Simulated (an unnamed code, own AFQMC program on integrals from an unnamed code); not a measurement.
**GeNH3 (triplet): AFQMC on the coupled-cluster ladder at scale of all distances = 1.301, cc-pVDZ**

How near does AFQMC come to the top of the ladder for GeNH3 (triplet)?

Program: unnamed code, Gaussian basis, and an in-house AFQMC program on its integrals; all values are calculated. Level of theory: cc-pVDZ, frozen cores. These are calculated values, not measurements.

Plan: PBE (unrestricted); r2SCAN (unrestricted); PBE0 (unrestricted); B3LYP (unrestricted); wB97M-V (unrestricted); B2PLYP (unrestricted); CCSD(T) on UHF; Phaseless AFQMC, CISD trial on UHF; Phaseless AFQMC, single-determinant trial on UHF; CCSD(T) on ROHF; Phaseless AFQMC, CISD trial on ROHF; Phaseless AFQMC, single-determinant trial on ROHF.

1 further run of the same task is left out (it didn't finish).

### Step 1. What is computed

The geometry derives from a PBE0/def2-TZVP stationary point (not a proven minimum). All distances are scaled together. No spin-orbit coupling is included. The filled d shell of Ge may be among the frozen orbitals whatever the setting's name suggests; the logs give the count.

5 atoms, charge 0, spin multiplicity 3.

Atoms are counted from 1 here; the program's logs count them from 0.

No contacts short enough for the rule that draws bonds.

### Step 2. PBE (unrestricted)

Contents of in.yaml:

```yaml
crystal:
  periodic: [false, false, false]
  atoms:
    - {symbol: Ge, position_ang: [-0.363858, -0.002767, 0.001138]}
    - {symbol: N, position_ang: [2.100704, 0.015974, -0.006572]}
    - {symbol: H, position_ang: [-1.004324, 1.891005, 0.005114]}
    - {symbol: H, position_ang: [-0.977522, -0.958501, 1.646305]}
    - {symbol: H, position_ang: [-0.987836, -0.955086, -1.642128]}
basis:
  gaussian: {orbitals: cc-pVDZ}
magnetization: {spin_polarized: true, initial_magnetization: 2}
hamiltonian: {xc: {name: PBE}}
output: {orbitals: {seedname: orbitals}}
```

Started as:

```bash
> dft run in.yaml --threads 1 --pin off --events-out ev --progress --plain --max-ram 1382MiB
```

Standard output:

```text
Functional definition: PBE
  name "PBE"
  cite "Perdew, Burke & Ernzerhof, Phys. Rev. Lett. 77, 3865 (1996) doi:10.1103/PhysRevLett.77.3865"
  parent pbe
  parameter kappa = 0.804
  parameter beta = 0.06672455060314922
  exchange = pbe_x(kappa = kappa, mu = beta*pi^2/3)
  correlation = pbe_c(beta = beta)
747 factors; their error is unknown
mean field evaluation 1: about -58036.2700 eV, gradient 1.9e1 eV
mean field evaluation 2: about -57987.8691 eV, gradient 6.8e1 eV
mean field evaluation 4: about -58037.8302 eV, gradient 8.6e0 eV
mean field evaluation 8: about -58038.4991 eV, gradient 1.3e-1 eV
mean field evaluation 16: about -58038.4868 eV, gradient 1.7e-4 eV
mean field -58038.48679234 eV, -2132.8750497193 hartree, gradient 1.2e-5 eV, S^2 2.066716; 0 other end points of the search recorded, 0 dependent functions left out
reference -58038.48682307 eV, -2132.8750508486 hartree; 22, 20 occupied and 34, 36 virtual orbitals, 747 factors
Total energy: -58038.48682307 eV, -2132.8750508486 hartree
```

It took 1.5 s on 1 thread of Arm Neoverse V2, shared host.

From the report: ⟨S²⟩ of the determinant 2.067 (pure triplet: 2.00).

### Step 3. r2SCAN (unrestricted)

in.yaml: that of step 2 with these lines changed.

```diff
@@ -11,3 +11,2 @@
 magnetization: {spin_polarized: true, initial_magnetization: 2}
-hamiltonian: {xc: {name: PBE}}
-output: {orbitals: {seedname: orbitals}}
+hamiltonian: {xc: {name: r2SCAN}}
```

Same command.

Standard output:

```text
Functional definition: r2SCAN
  name "r2SCAN"
  cite "Furness, Kaplan, Ning, Perdew & Sun, J. Phys. Chem. Lett. 11, 8208 (2020) doi:10.1021/acs.jpclett.0c02405"
  cite "Furness, Kaplan, Ning, Perdew & Sun, J. Phys. Chem. Lett. 11, 9248 (2020) doi:10.1021/acs.jpclett.0c03077"
  parent r2scan
  parameter k0 = 0.174
  parameter k1 = 0.065
  parameter a1 = 4.9479
  exchange = r2scan_x(k0 = k0, k1 = k1, a1 = a1)
  correlation = r2scan_c
747 factors; their error is unknown
mean field evaluation 1: about -58045.8813 eV, gradient 1.6e1 eV
mean field evaluation 2: about -58033.2702 eV, gradient 4.2e1 eV
mean field evaluation 4: about -58047.4845 eV, gradient 4.2e0 eV
mean field evaluation 8: about -58047.6770 eV, gradient 1.3e-1 eV
mean field evaluation 16: about -58047.6643 eV, gradient 2.4e-3 eV
mean field -58047.66434724 eV, -2133.2123186409 hartree, gradient 1.8e-5 eV, S^2 2.190859; 0 other end points of the search recorded, 0 dependent functions left out
reference -58047.66435705 eV, -2133.2123190014 hartree; 22, 20 occupied and 34, 36 virtual orbitals, 747 factors
Total energy: -58047.66435705 eV, -2133.2123190014 hartree
```

It took 5.5 s on 1 thread of Arm Neoverse V2, shared host.

From the report: ⟨S²⟩ of the determinant 2.191 (pure triplet: 2.00).

### Step 4. PBE0 (unrestricted)

in.yaml: that of step 3 with these lines changed.

```diff
@@ -11,2 +11,3 @@
 magnetization: {spin_polarized: true, initial_magnetization: 2}
-hamiltonian: {xc: {name: r2SCAN}}
+hamiltonian: {xc: {name: PBE0}}
+output: {orbitals: {seedname: orbitals}}
```

Launched as before.

Standard output:

```text
Functional definition: PBE0
  name "PBE0"
  cite "Adamo & Barone, J. Chem. Phys. 110, 6158 (1999) doi:10.1063/1.478522"
  cite "Perdew, Burke & Ernzerhof, Phys. Rev. Lett. 77, 3865 (1996) doi:10.1103/PhysRevLett.77.3865"
  parent pbe
  parameter a = 0.25
  parameter kappa = 0.804
  parameter beta = 0.06672455060314922
  exchange = (1 - a)*pbe_x(kappa = kappa, mu = beta*pi^2/3) + a*exact_x
  correlation = pbe_c(beta = beta)
597 factors; integrals over basis functions are off by at most 1.3e-3 eV
mean field evaluation 1: about -58038.2928 eV, gradient 1.4e1 eV
mean field evaluation 2: about -58033.9139 eV, gradient 2.8e1 eV
mean field evaluation 4: about -58039.6641 eV, gradient 1.4e0 eV
mean field evaluation 8: about -58039.7302 eV, gradient 1.0e-1 eV
mean field evaluation 16: about -58039.7312 eV, gradient 6.0e-4 eV
mean field -58039.73119070 eV, -2132.9207805156 hartree, gradient 8.6e-6 eV, S^2 2.173402; 0 other end points of the search recorded, 0 dependent functions left out
reference -58039.73121401 eV, -2132.9207813719 hartree; 22, 20 occupied and 34, 36 virtual orbitals, 597 factors
Total energy: -58039.73121401 eV, -2132.9207813719 hartree
```

Run time: 2.4 s. Hardware: 1 thread of Arm Neoverse V2, shared host.

From the report: ⟨S²⟩ of the determinant 2.173 (pure triplet: 2.00).

### Step 5. B3LYP (unrestricted)

in.yaml: that of step 4 with these lines changed.

```diff
@@ -11,3 +11,2 @@
 magnetization: {spin_polarized: true, initial_magnetization: 2}
-hamiltonian: {xc: {name: PBE0}}
-output: {orbitals: {seedname: orbitals}}
+hamiltonian: {xc: {name: B3LYP}}
```

Launched as before.

Standard output (excerpt; [...] marks lines left out):

```text
Functional definition: B3LYP
  name "B3LYP"
  cite "Stephens, Devlin, Chabalowski & Frisch, J. Phys. Chem. 98, 11623 (1994) doi:10.1021/j100096a001"
  cite "Becke, Phys. Rev. A 38, 3098 (1988) doi:10.1103/PhysRevA.38.3098"
  cite "Lee, Yang & Parr, Phys. Rev. B 37, 785 (1988) doi:10.1103/PhysRevB.37.785"
  cite "Vosko, Wilk & Nusair, Can. J. Phys. 58, 1200 (1980) doi:10.1139/p80-159"
[...]
597 factors; integrals over basis functions are off by at most 1.3e-3 eV
[...]
mean field -58050.21682962 eV, -2133.3061206383 hartree, gradient 3.8e-5 eV, S^2 2.138114; 0 other end points of the search recorded, 0 dependent functions left out
reference -58050.21705560 eV, -2133.3061289429 hartree; 22, 20 occupied and 34, 36 virtual orbitals, 597 factors
Total energy: -58050.21705560 eV, -2133.3061289429 hartree
```

It took 2.4 s on 1 thread of Arm Neoverse V2, shared host.

From the report: ⟨S²⟩ of the determinant 2.138 (pure triplet: 2.00).

### Step 6. wB97M-V (unrestricted)

in.yaml: that of step 5 with these lines changed.

```diff
@@ -11,2 +11,3 @@
 magnetization: {spin_polarized: true, initial_magnetization: 2}
-hamiltonian: {xc: {name: B3LYP}}
+hamiltonian: {xc: {name: wB97M-V}}
+output: {orbitals: {seedname: orbitals}}
```

The command is unchanged.

Standard output (excerpt; [...] marks lines left out):

```text
Functional definition: wB97M-V
  name "wB97M-V"
  cite "Mardirossian & Head-Gordon, J. Chem. Phys. 144, 214110 (2016) doi:10.1063/1.4952647"
  cite "Becke, J. Chem. Phys. 107, 8554 (1997) doi:10.1063/1.475007"
  cite "Vydrov & Van Voorhis, J. Chem. Phys. 133, 244103 (2010) doi:10.1063/1.3521275"
  # Of w^i u^j: cxij and so on, Table III.
[...]
  gx(w, u) = 1 - cx + cx01*u + cx10*w
  gss(w, u) = css00 + css04*u^4 + css10*w + css20*w^2 + css43*w^4*u^3
  gos(w, u) = cos00 + cos10*w + (cos20 + cos21*u)*w^2 + (cos60 + cos61*u)*w^6
[...]
      + integral(e_c_pw_mod_opposite_spin*gos(b97_w_opposite, b97_u_opposite)) + vv10(b, c)
597 factors; integrals over basis functions are off by at most 1.3e-3 eV
172 factors; integrals over basis functions are off by at most 9.5e-6 eV
[...]
mean field -58044.41079653 eV, -2133.0927528578 hartree, gradient 8.2e-5 eV, S^2 2.254945; 0 other end points of the search recorded, 0 dependent functions left out
reference -58044.41083099 eV, -2133.0927541240 hartree; 22, 20 occupied and 34, 36 virtual orbitals, 597 factors
Total energy: -58044.41083099 eV, -2133.0927541240 hartree
```

Wall time 11 s (1 thread of Arm Neoverse V2, shared host).

From the report: ⟨S²⟩ of the determinant 2.255 (pure triplet: 2.00).

### Step 7. B2PLYP (unrestricted)

in.yaml: that of step 6 with these lines changed.

```diff
@@ -11,3 +11,3 @@
 magnetization: {spin_polarized: true, initial_magnetization: 2}
-hamiltonian: {xc: {name: wB97M-V}}
-output: {orbitals: {seedname: orbitals}}
+hamiltonian: {xc: {name: B2PLYP}}
+correlation: {electrons: outside_noble_gas}
```

Same command.

Standard output (excerpt; [...] marks lines left out):

```text
Functional definition: B2PLYP
  name "B2PLYP"
  cite "Grimme, J. Chem. Phys. 124, 034108 (2006) doi:10.1063/1.2148954"
  cite "Becke, Phys. Rev. A 38, 3098 (1988) doi:10.1103/PhysRevA.38.3098"
  cite "Lee, Yang & Parr, Phys. Rev. B 37, 785 (1988) doi:10.1103/PhysRevB.37.785"
[...]
597 factors; integrals over basis functions are off by at most 1.3e-3 eV
[...]
mean field -58033.78395955 eV, -2132.7022238017 hartree, gradient 2.3e-6 eV, S^2 2.395714; 2 other end points of the search recorded, 0 dependent functions left out
15 core orbitals not correlated: weight in the atoms' cores, before any rotation towards them, 1.000 or more for the frozen orbitals, at most 0.000 for the correlated occupied ones
reference -58033.78410538 eV, -2132.7022291609 hartree; 7, 5 occupied and 34, 36 virtual orbitals, 597 factors
second order -6.81824441 eV of doubles, -0.00000000 eV of singles
Total energy: -58035.62503137 eV, -2132.7698819433 hartree
```

It took 3.3 s on 1 thread of Arm Neoverse V2, shared host.

From the report: ⟨S²⟩ of the determinant 2.396 (pure triplet: 2.00).

### Step 8. CCSD(T) on UHF

in.yaml: that of step 7 with these lines changed.

```diff
@@ -11,3 +11,2 @@
 magnetization: {spin_polarized: true, initial_magnetization: 2}
-hamiltonian: {xc: {name: B2PLYP}}
-correlation: {electrons: outside_noble_gas}
+correlation: {method: ccsd_t, electrons: outside_noble_gas, hamiltonian_folder: ham}
```

The command is unchanged.

Standard output (excerpt; [...] marks lines left out):

```text
Functional definition: HF
  name "HF"
  cite "Fock, Z. Phys. 61, 126 (1930) doi:10.1007/BF01340294"
  parent pbe
[...]
597 factors; integrals over basis functions are off by at most 1.3e-3 eV
[...]
mean field -57995.95620251 eV, -2131.3120793712 hartree, gradient 1.5e-6 eV, S^2 2.707581; 12 other end points of the search recorded, 0 dependent functions left out
determinant -57995.95620251 eV, -2131.3120793712 hartree, with singles and doubles -58002.51392891 eV, -2131.5530713715 hartree
determinant -57993.07471195 eV, -2131.2061865462 hartree, with singles and doubles -57999.38796335 eV, -2131.4381942560 hartree
determinant -57993.07465829 eV, -2131.2061845744 hartree, with singles and doubles -57999.38752906 eV, -2131.4381782962 hartree
determinant -57992.82220465 eV, -2131.1969070743 hartree, with singles and doubles -57999.83749722 eV, -2131.4547143210 hartree
determinant -57992.81883572 eV, -2131.1967832681 hartree, with singles and doubles -57999.86173288 eV, -2131.4556049650 hartree
15 core orbitals not correlated: weight in the atoms' cores, before any rotation towards them, 1.000 or more for the frozen orbitals, at most 0.000 for the correlated occupied ones
reference -57995.95620251 eV, -2131.3120793712 hartree; 7, 5 occupied and 34, 36 virtual orbitals, 597 factors
second order -4.90571888 eV of doubles, -0.00000000 eV of singles
cycle   1  -6.55954367 eV  change   -1.8e-3 eV  update   6.9e-3
[...]
cycle  11  -6.59199340 eV  change    2.2e-6 eV  update   9.5e-6
perturbative correction -0.23394782 eV, -0.0085974237 hartree
Total energy: -58002.78214372 eV, -2131.5629280841 hartree
```

Run time: 19 s. Hardware: 1 thread of Arm Neoverse V2, shared host.

From the report: ⟨S²⟩ of the determinant 2.708 (pure triplet: 2.00); correlation -6.8259 eV; T1 0.058; largest double amplitude 0.12. The determinant is far from a pure spin state, so its energy mixes those of several spin states (harmless only where they are near-degenerate, as at dissociation).

This run also writes the integrals to the folder ham.

### Step 9. Phaseless AFQMC, CISD trial on UHF

It reads the integrals that the CCSD(T) run on this determinant wrote.

Started as:

```bash
> afqmc ham --method phaseless --trial cisd --walkers 60 --populations 1 --least-time 40 --time-step 0.005 --steps-per-block 50 --equilibration-blocks 40 --max-blocks 300 --target-error 0.00084 --factor-cut 1e-05 --start spin_pure --seed 7858 --release-times 0.24,0.51,0.99,1.62,2.4 --release-step 0.03 --release-every 4 --taylor-order 6
```

Standard output:

```text
orbitals 41  electrons 7 5  factors 298 of 597
reference energy -2131.31207937 Eh
CCSD correlation -0.24225119 Eh in 17 cycles, weight of the determinant in the CISD state 0.7666
energy of the start -2131.519743 Eh
 block  time / (1/Eh)  mean weight  energy / Eh
     1     0.250  0.9991  -2131.531734
     2     0.500  1.0005  -2131.541292
     3     0.750  0.9991  -2131.547645
     4     1.000  0.9981  -2131.555606
     5     1.250  1.0002  -2131.557146
     6     1.500  1.0000  -2131.556265
     7     1.750  1.0020  -2131.561286
     8     2.000  0.9999  -2131.561600
     9     2.250  1.0025  -2131.564103
    10     2.500  1.0020  -2131.562280
    11     2.750  0.9991  -2131.560566
    16     4.000  0.9994  -2131.560753
    21     5.250  1.0004  -2131.558690
    26     6.500  0.9997  -2131.560572
    31     7.750  0.9972  -2131.562867
    36     9.000  1.0004  -2131.558409
    41    10.250  1.0001  -2131.563905
    46    11.500  1.0009  -2131.565284
    51    12.750  0.9997  -2131.572007
    56    14.000  0.9961  -2131.572635
    61    15.250  0.9982  -2131.571525
    66    16.500  0.9979  -2131.562908
    71    17.750  0.9988  -2131.578286
    76    19.000  0.9992  -2131.563317
    81    20.250  1.0011  -2131.561907
    86    21.500  0.9985  -2131.576856
    91    22.750  0.9998  -2131.559767
    96    24.000  1.0006  -2131.577022
   101    25.250  0.9987  -2131.579502
   106    26.500  0.9977  -2131.560296
   111    27.750  0.9998  -2131.568836
   116    29.000  0.9979  -2131.562056
   121    30.250  1.0009  -2131.568503
   126    31.500  0.9994  -2131.565563
   131    32.750  0.9994  -2131.564332
   136    34.000  0.9997  -2131.565305
   141    35.250  0.9994  -2131.559921
   146    36.500  1.0002  -2131.563510
   151    37.750  0.9996  -2131.565907
   156    39.000  1.0021  -2131.565577
   161    40.250  0.9998  -2131.567307
   166    41.500  0.9997  -2131.573879
   171    42.750  0.9971  -2131.565050
   176    44.000  0.9979  -2131.562618
   181    45.250  0.9996  -2131.566361
   186    46.500  0.9999  -2131.567743
   191    47.750  1.0011  -2131.565852
   196    49.000  1.0027  -2131.561176
blocks merged  error / Eh  count
     1  0.000429  160
     2  0.000532  80
     4  0.000601  40
     8  0.000601  20
    16  0.000797  10
released: time / (1/Eh)  energy / Eh  error  mean overlap
  0.24  -2131.568115  0.001000  0.9978
  0.51  -2131.568382  0.000960  1.0013
  0.99  -2131.567920  0.001063  1.0046
  1.62  -2131.566338  0.001008  1.0300
  2.40  -2131.564690  0.001556  1.0939
energy -2131.566948 +/- 0.000601 Eh
```

Energy -58002.8915 ± 0.0164 eV. The run doesn't count as converged. Caveats: constraint bias not in the error; halves of the run differ.

### Step 10. Phaseless AFQMC, single-determinant trial on UHF

It reads the integrals that the CCSD(T) run on this determinant wrote.

Started as:

```bash
> afqmc ham --method phaseless --trial hf --walkers 120 --populations 1 --least-time 40 --time-step 0.005 --steps-per-block 20 --equilibration-blocks 160 --max-blocks 600 --target-error 0.00252 --factor-cut 1e-05 --start spin_pure --seed 3966 --taylor-order 6
```

Standard output:

```text
orbitals 41  electrons 7 5  factors 298 of 597
reference energy -2131.31207937 Eh
CCSD correlation -0.24225119 Eh in 17 cycles, weight of the determinant in the CISD state 0.7666
energy of the start -2131.326593 Eh
 block  time / (1/Eh)  mean weight  energy / Eh
     1     0.100  1.0007  -2131.371225
     2     0.200  1.0028  -2131.400093
     3     0.300  1.0013  -2131.428697
     4     0.400  1.0027  -2131.451905
     5     0.500  1.0008  -2131.454303
     6     0.600  1.0001  -2131.481088
     7     0.700  0.9982  -2131.487250
     8     0.800  0.9994  -2131.496520
     9     0.900  1.0012  -2131.500918
    10     1.000  1.0002  -2131.514282
    16     1.600  1.0022  -2131.533093
    31     3.100  0.9987  -2131.563654
    46     4.600  0.9990  -2131.559903
    61     6.100  0.9993  -2131.576367
    76     7.600  1.0007  -2131.558933
    91     9.100  1.0004  -2131.549258
   106    10.600  1.0022  -2131.576299
   121    12.100  0.9991  -2131.567215
   136    13.600  1.0005  -2131.564588
   151    15.100  1.0009  -2131.572642
   166    16.600  1.0012  -2131.571200
   181    18.100  0.9994  -2131.563383
   196    19.600  0.9987  -2131.559847
   211    21.100  1.0036  -2131.681983
   226    22.600  1.0015  -2131.571592
   241    24.100  1.0029  -2131.583224
   256    25.600  1.0010  -2131.571037
   271    27.100  1.0002  -2131.549968
   286    28.600  1.0006  -2131.568632
   301    30.100  1.0011  -2131.570480
   316    31.600  1.0003  -2131.551153
   331    33.100  0.9995  -2131.553171
   346    34.600  0.9984  -2131.559267
   361    36.100  0.9986  -2131.560330
   376    37.600  1.0008  -2131.584143
   391    39.100  1.0014  -2131.551184
   406    40.600  1.0005  -2131.545954
   421    42.100  1.0013  -2131.533555
   436    43.600  0.9990  -2131.574949
   451    45.100  0.9998  -2131.552168
   466    46.600  0.9997  -2131.549835
   481    48.100  0.9992  -2131.577692
   496    49.600  0.9984  -2131.556944
   511    51.100  1.0004  -2131.552817
   526    52.600  1.0019  -2131.570711
   541    54.100  0.9986  -2131.576828
   556    55.600  1.0017  -2131.574688
   571    57.100  0.9997  -2131.573696
   586    58.600  1.0004  -2131.614029
blocks merged  error / Eh  count
     1  0.000875  440
     2  0.001194  220
     4  0.001600  110
     8  0.002045  55
    16  0.002481  27
    32  0.003060  13
energy -2131.566615 +/- 0.002481 Eh
```

Energy -58002.8825 ± 0.0675 eV. Caveats: constraint bias not in the error. The error still grows with block length (0.0557 to 0.0833 eV), so the bar may be too small.

### Step 11. CCSD(T) on ROHF

in.yaml: that of step 8 with these lines changed.

```diff
@@ -10,3 +10,3 @@
   gaussian: {orbitals: cc-pVDZ}
-magnetization: {spin_polarized: true, initial_magnetization: 2}
+magnetization: {spin_polarized: false, initial_magnetization: 2}
 correlation: {method: ccsd_t, electrons: outside_noble_gas, hamiltonian_folder: ham}
```

Started as:

```bash
> dft run in.yaml --threads 1 --pin off --events-out ev --progress --plain --max-ram 1382MiB
```

Standard output (excerpt; [...] marks lines left out):

```text
Functional definition: HF
  name "HF"
  cite "Fock, Z. Phys. 61, 126 (1930) doi:10.1007/BF01340294"
  parent pbe
[...]
597 factors; integrals over basis functions are off by at most 1.3e-3 eV
[...]
mean field -57994.90176953 eV, -2131.2733296739 hartree, gradient 2.9e-6 eV, S^2 2.000000; 1 other end points of the search recorded, 0 dependent functions left out
[...]
determinant -57994.90176953 eV, -2131.2733296739 hartree, with singles and doubles -58002.50814705 eV, -2131.5528588921 hartree
determinant -57992.64740227 eV, -2131.1904832052 hartree, with singles and doubles -57999.85814399 eV, -2131.4554730757 hartree
determinant -57994.71760149 eV, -2131.2665616234 hartree, with singles and doubles -58002.50519858 eV, -2131.5527505378 hartree
determinant -57994.71760149 eV, -2131.2665616234 hartree, with singles and doubles -58002.50922248 eV, -2131.5528984135 hartree
determinant -57994.90176953 eV, -2131.2733296739 hartree, with singles and doubles -58002.51205834 eV, -2131.5530026294 hartree
unrestricted determinant -57995.95620251 eV, -2131.3120793713 hartree, S^2 2.7076
15 core orbitals not correlated: weight in the atoms' cores, before any rotation towards them, 1.000 or more for the frozen orbitals, at most 0.000 for the correlated occupied ones
reference -57994.90176953 eV, -2131.2733296739 hartree; 7, 5 occupied and 34, 36 virtual orbitals, 597 factors
second order -5.93129043 eV of doubles, -0.12022225 eV of singles
cycle   1  -7.61029212 eV  change   -3.3e-6 eV  update   3.4e-6
perturbative correction -0.29812535 eV, -0.0109559044 hartree
Total energy: -58002.81018700 eV, -2131.5639586554 hartree
```

Run time: 7.5 s. Hardware: 1 thread of Arm Neoverse V2, shared host.

From the report: correlation -7.9084 eV; T1 0.047; largest double amplitude 0.12.

This run also writes the integrals to the folder ham.

[end of part 1 of 2]
